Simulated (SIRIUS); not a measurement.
Wanted: the native input for a SIRIUS 7.12.0 run.

```
Task                                        : single point
Functional                                  : PBEsol
Potentials or basis                         : all-electron FP-LAPW
Cutoff                                      : 187 eV
Basis                                       : apw+lo standard
k mesh                                      : 11 × 11 × 6
Occupations                                 : fermi-dirac, width 0.05 eV
Spin                                        : no spin polarisation
Muffin tin radii                            : Ir 2.48, Ru 2.39 bohr
Basis cutoff (gk_cutoff)                    : 3.71 1/bohr
Cutoff of density and potential (pw_cutoff) : 20 1/bohr
lmax of the basis                           : 11
lmax of density and potential               : 8
Valence relativity                          : iora
Core states                                 : Ir 1s2s2p3s3p3d4s4p4d, Ru 1s2s2p3s3p3d
Local orbitals (radial functions)           : Ir 17, Ru 13
Reference energy of the basis               : 0.49 Ha
Smallest sphere radius times basis cutoff   : 8.87
Start of the SCF                            : LDA density
```

IrRu:

```
Ir Ru
1.0
     2.72491    0.00000    0.00000
    -1.36246    2.35984    0.00000
     0.00000    0.00000    4.33070
Ir Ru
1 1
Direct
  0.00000 0.00000 0.50000
  0.66667 0.33333 0.00000
```

The cell comes from a database or a generator and needn't be the stable form of this composition.

The input as run:

sirius.json

```json
{
  "control": {
    "processing_unit": "cpu",
    "std_evp_solver_name": "lapack",
    "gen_evp_solver_name": "lapack",
    "verbosity": 2,
    "print_forces": true,
    "ortho_rf": true,
    "use_second_variation": true,
    "rmt_max": 3.0,
    "num_bands_to_print": 24,
    "save_wf": true
  },
  "parameters": {
    "electronic_structure_method": "full_potential_lapwlo",
    "xc_functionals": ["XC_GGA_X_PBE_SOL", "XC_GGA_C_PBE_SOL"],
    "core_relativity": "dirac",
    "valence_relativity": "iora",
    "num_fv_states": 35,
    "smearing": "fermi_dirac",
    "smearing_width": 0.0018374661,
    "pw_cutoff": 20,
    "gk_cutoff": 3.71,
    "lmax_apw": 11,
    "lmax_rho": 8,
    "lmax_pot": 8,
    "num_mag_dims": 0,
    "auto_rmt": 0,
    "ngridk": [11, 11, 6],
    "shiftk": [0, 0, 0],
    "num_dft_iter": 80,
    "energy_tol": 1e-07,
    "density_tol": 1e-05,
    "use_symmetry": true
  },
  "settings": {"tol_ne": 1e-10},
  "iterative_solver": {"type": "exact"},
  "mixer": {"type": "anderson", "beta": 0.5, "max_history": 8},
  "unit_cell": {
    "lattice_vectors": [[5.1493356627, 0.0, 0.0], [-2.5746678314, 4.4594554965, 0.0], [0.0, 0.0, 8.1838324769]],
    "atom_types": ["Ir", "Ru"],
    "atom_files": {"Ir": "Ir.json", "Ru": "Ru.json"},
    "atoms": {"Ir": [[0.0, 0.0, 0.5]], "Ru": [[0.6666666667, 0.3333333333, 0.0]]}
  }
}
```

Ir.json

```json
{
  "name": "iridium",
  "symbol": "Ir",
  "number": 77,
  "mass": 192.217,
  "rmin": 1e-06,
  "rmt": 2.48,
  "nrmt": 800,
  "rinf": 13.6,
  "core": "1s2s2p3s3p3d4s4p4d",
  "valence": [
    {"basis": [{"enu": 0.29, "dme": 0, "n": 0, "auto": 0}, {"enu": 0.29, "dme": 1, "n": 0, "auto": 0}]},
    {"l": 0, "n": 1, "basis": [{"enu": 0.39, "dme": 0, "n": 0, "auto": 0}]},
    {"l": 1, "n": 2, "basis": [{"enu": 0.39, "dme": 0, "n": 0, "auto": 0}]},
    {"l": 2, "n": 3, "basis": [{"enu": 0.39, "dme": 0, "n": 0, "auto": 0}]},
    {"l": 3, "n": 4, "basis": [{"enu": 0.39, "dme": 0, "n": 0, "auto": 0}]},
    {"l": 4, "n": 5, "basis": [{"enu": 0.39, "dme": 0, "n": 0, "auto": 0}]}
  ],
  "lo": [
    {"l": 0, "basis": [{"enu": 0.39, "dme": 0, "n": 0, "auto": 0}, {"enu": 0.39, "dme": 1, "n": 0, "auto": 0}]},
    {
      "l": 0,
      "basis": [{"enu": -2.9641, "dme": 0, "n": 5, "auto": 1}, {"enu": -2.9641, "dme": 1, "n": 5, "auto": 1}]
    },
    {
      "l": 0,
      "basis": [{"enu": -2.9641, "dme": 1, "n": 5, "auto": 1}, {"enu": 0.39, "dme": 0, "n": 0, "auto": 0}]
    },
    {"l": 0, "basis": [{"enu": 0.39, "dme": 0, "n": 0, "auto": 0}, {"enu": 2.9915, "dme": 0, "n": 0, "auto": 0}]},
    {"l": 1, "basis": [{"enu": 0.39, "dme": 0, "n": 0, "auto": 0}, {"enu": 0.39, "dme": 1, "n": 0, "auto": 0}]},
    {
      "l": 1,
      "basis": [{"enu": -1.3821, "dme": 0, "n": 5, "auto": 1}, {"enu": -1.3821, "dme": 1, "n": 5, "auto": 1}]
    },
    {
      "l": 1,
      "basis": [{"enu": -1.3821, "dme": 1, "n": 5, "auto": 1}, {"enu": 0.39, "dme": 0, "n": 0, "auto": 0}]
    },
    {"l": 1, "basis": [{"enu": 0.39, "dme": 0, "n": 0, "auto": 0}, {"enu": 3.3817, "dme": 0, "n": 0, "auto": 0}]},
    {"l": 2, "basis": [{"enu": 0.39, "dme": 0, "n": 0, "auto": 0}, {"enu": 0.39, "dme": 1, "n": 0, "auto": 0}]},
    {"l": 2, "basis": [{"enu": 0.39, "dme": 1, "n": 0, "auto": 0}, {"enu": 0.39, "dme": 2, "n": 0, "auto": 0}]},
    {"l": 2, "basis": [{"enu": 0.39, "dme": 0, "n": 0, "auto": 0}, {"enu": 2.9264, "dme": 0, "n": 0, "auto": 0}]},
    {"l": 3, "basis": [{"enu": 0.39, "dme": 0, "n": 0, "auto": 0}, {"enu": 0.39, "dme": 1, "n": 0, "auto": 0}]},
    {
      "l": 3,
      "basis": [{"enu": -1.6796, "dme": 0, "n": 4, "auto": 1}, {"enu": -1.6796, "dme": 1, "n": 4, "auto": 1}]
    },
    {
      "l": 3,
      "basis": [{"enu": -1.6796, "dme": 1, "n": 4, "auto": 1}, {"enu": 0.39, "dme": 0, "n": 0, "auto": 0}]
    },
    {"l": 3, "basis": [{"enu": 0.39, "dme": 0, "n": 0, "auto": 0}, {"enu": 4.1621, "dme": 0, "n": 0, "auto": 0}]},
    {"l": 4, "basis": [{"enu": 0.39, "dme": 0, "n": 0, "auto": 0}, {"enu": 0.39, "dme": 1, "n": 0, "auto": 0}]},
    {"l": 4, "basis": [{"enu": 0.39, "dme": 0, "n": 0, "auto": 0}, {"enu": 3.5117, "dme": 0, "n": 0, "auto": 0}]}
  ],
  "free_atom": [... radial grid and density of the free atom, the start of the SCF ...]
}
```

Ru.json

```json
{
  "name": "ruthenium",
  "symbol": "Ru",
  "number": 44,
  "mass": 101.07,
  "rmin": 1e-06,
  "rmt": 2.39,
  "nrmt": 800,
  "rinf": 16.17,
  "core": "1s2s2p3s3p3d",
  "valence": [
    {"basis": [{"enu": 0.29, "dme": 0, "n": 0, "auto": 0}, {"enu": 0.29, "dme": 1, "n": 0, "auto": 0}]},
    {"l": 0, "n": 1, "basis": [{"enu": 0.39, "dme": 0, "n": 0, "auto": 0}]},
    {"l": 1, "n": 2, "basis": [{"enu": 0.39, "dme": 0, "n": 0, "auto": 0}]},
    {"l": 2, "n": 3, "basis": [{"enu": 0.39, "dme": 0, "n": 0, "auto": 0}]},
    {"l": 3, "n": 4, "basis": [{"enu": 0.39, "dme": 0, "n": 0, "auto": 0}]}
  ],
  "lo": [
    {"l": 0, "basis": [{"enu": 0.39, "dme": 0, "n": 0, "auto": 0}, {"enu": 0.39, "dme": 1, "n": 0, "auto": 0}]},
    {
      "l": 0,
      "basis": [{"enu": -2.2455, "dme": 0, "n": 4, "auto": 1}, {"enu": -2.2455, "dme": 1, "n": 4, "auto": 1}]
    },
    {
      "l": 0,
      "basis": [{"enu": -2.2455, "dme": 1, "n": 4, "auto": 1}, {"enu": 0.39, "dme": 0, "n": 0, "auto": 0}]
    },
    {"l": 0, "basis": [{"enu": 0.39, "dme": 0, "n": 0, "auto": 0}, {"enu": 3.1911, "dme": 0, "n": 0, "auto": 0}]},
    {"l": 1, "basis": [{"enu": 0.39, "dme": 0, "n": 0, "auto": 0}, {"enu": 0.39, "dme": 1, "n": 0, "auto": 0}]},
    {
      "l": 1,
      "basis": [{"enu": -1.1522, "dme": 0, "n": 4, "auto": 1}, {"enu": -1.1522, "dme": 1, "n": 4, "auto": 1}]
    },
    {
      "l": 1,
      "basis": [{"enu": -1.1522, "dme": 1, "n": 4, "auto": 1}, {"enu": 0.39, "dme": 0, "n": 0, "auto": 0}]
    },
    {"l": 1, "basis": [{"enu": 0.39, "dme": 0, "n": 0, "auto": 0}, {"enu": 3.6112, "dme": 0, "n": 0, "auto": 0}]},
    {"l": 2, "basis": [{"enu": 0.39, "dme": 0, "n": 0, "auto": 0}, {"enu": 0.39, "dme": 1, "n": 0, "auto": 0}]},
    {"l": 2, "basis": [{"enu": 0.39, "dme": 1, "n": 0, "auto": 0}, {"enu": 0.39, "dme": 2, "n": 0, "auto": 0}]},
    {"l": 2, "basis": [{"enu": 0.39, "dme": 0, "n": 0, "auto": 0}, {"enu": 3.121, "dme": 0, "n": 0, "auto": 0}]},
    {"l": 3, "basis": [{"enu": 0.39, "dme": 0, "n": 0, "auto": 0}, {"enu": 0.39, "dme": 1, "n": 0, "auto": 0}]},
    {"l": 3, "basis": [{"enu": 0.39, "dme": 0, "n": 0, "auto": 0}, {"enu": 3.4362, "dme": 0, "n": 0, "auto": 0}]}
  ],
  "free_atom": [... radial grid and density of the free atom, the start of the SCF ...]
}
```

sirius_start.json

```json
{
  "control": {
    "processing_unit": "cpu",
    "std_evp_solver_name": "lapack",
    "gen_evp_solver_name": "lapack",
    "verbosity": 1,
    "print_forces": false,
    "ortho_rf": true,
    "use_second_variation": true,
    "rmt_max": 3.0,
    "num_bands_to_print": 24,
    "save_wf": false
  },
  "parameters": {
    "electronic_structure_method": "full_potential_lapwlo",
    "xc_functionals": ["XC_LDA_X", "XC_LDA_C_PW"],
    "core_relativity": "dirac",
    "valence_relativity": "iora",
    "num_fv_states": 35,
    "smearing": "fermi_dirac",
    "smearing_width": 0.0055123983,
    "pw_cutoff": 20,
    "gk_cutoff": 2.97,
    "lmax_apw": 11,
    "lmax_rho": 8,
    "lmax_pot": 8,
    "num_mag_dims": 0,
    "auto_rmt": 0,
    "ngridk": [4, 4, 2],
    "shiftk": [0, 0, 0],
    "num_dft_iter": 30,
    "energy_tol": 0.01,
    "density_tol": 0.05,
    "use_symmetry": true
  },
  "settings": {"tol_ne": 1e-10},
  "iterative_solver": {"type": "exact"},
  "mixer": {"type": "anderson", "beta": 0.5, "max_history": 8},
  "unit_cell": {
    "lattice_vectors": [[5.1493356627, 0.0, 0.0], [-2.5746678314, 4.4594554965, 0.0], [0.0, 0.0, 8.1838324769]],
    "atom_types": ["Ir", "Ru"],
    "atom_files": {"Ir": "Ir.json", "Ru": "Ru.json"},
    "atoms": {"Ir": [[0.0, 0.0, 0.5]], "Ru": [[0.6666666667, 0.3333333333, 0.0]]}
  }
}
```

Potentials or basis: all-electron FP-LAPW, apw+lo standard.

Command:

```bash
$ OMP_NUM_THREADS=1 sirius.scf --input=sirius_start.json --output=start.json
$ OMP_NUM_THREADS=1 sirius.scf --input=sirius.json --output=output.json --task=1
```

It gave:

The band gap on the k mesh is none (metal or under the smearing width) and the all electrons inside the program's atomic spheres are Ir 75.49; Ru 42.38 (radii Ir 2.48, Ru 2.39 bohr).

It took 110 s on 1 thread of Arm Neoverse V2, on a shared host, peak memory 0.53 GiB.
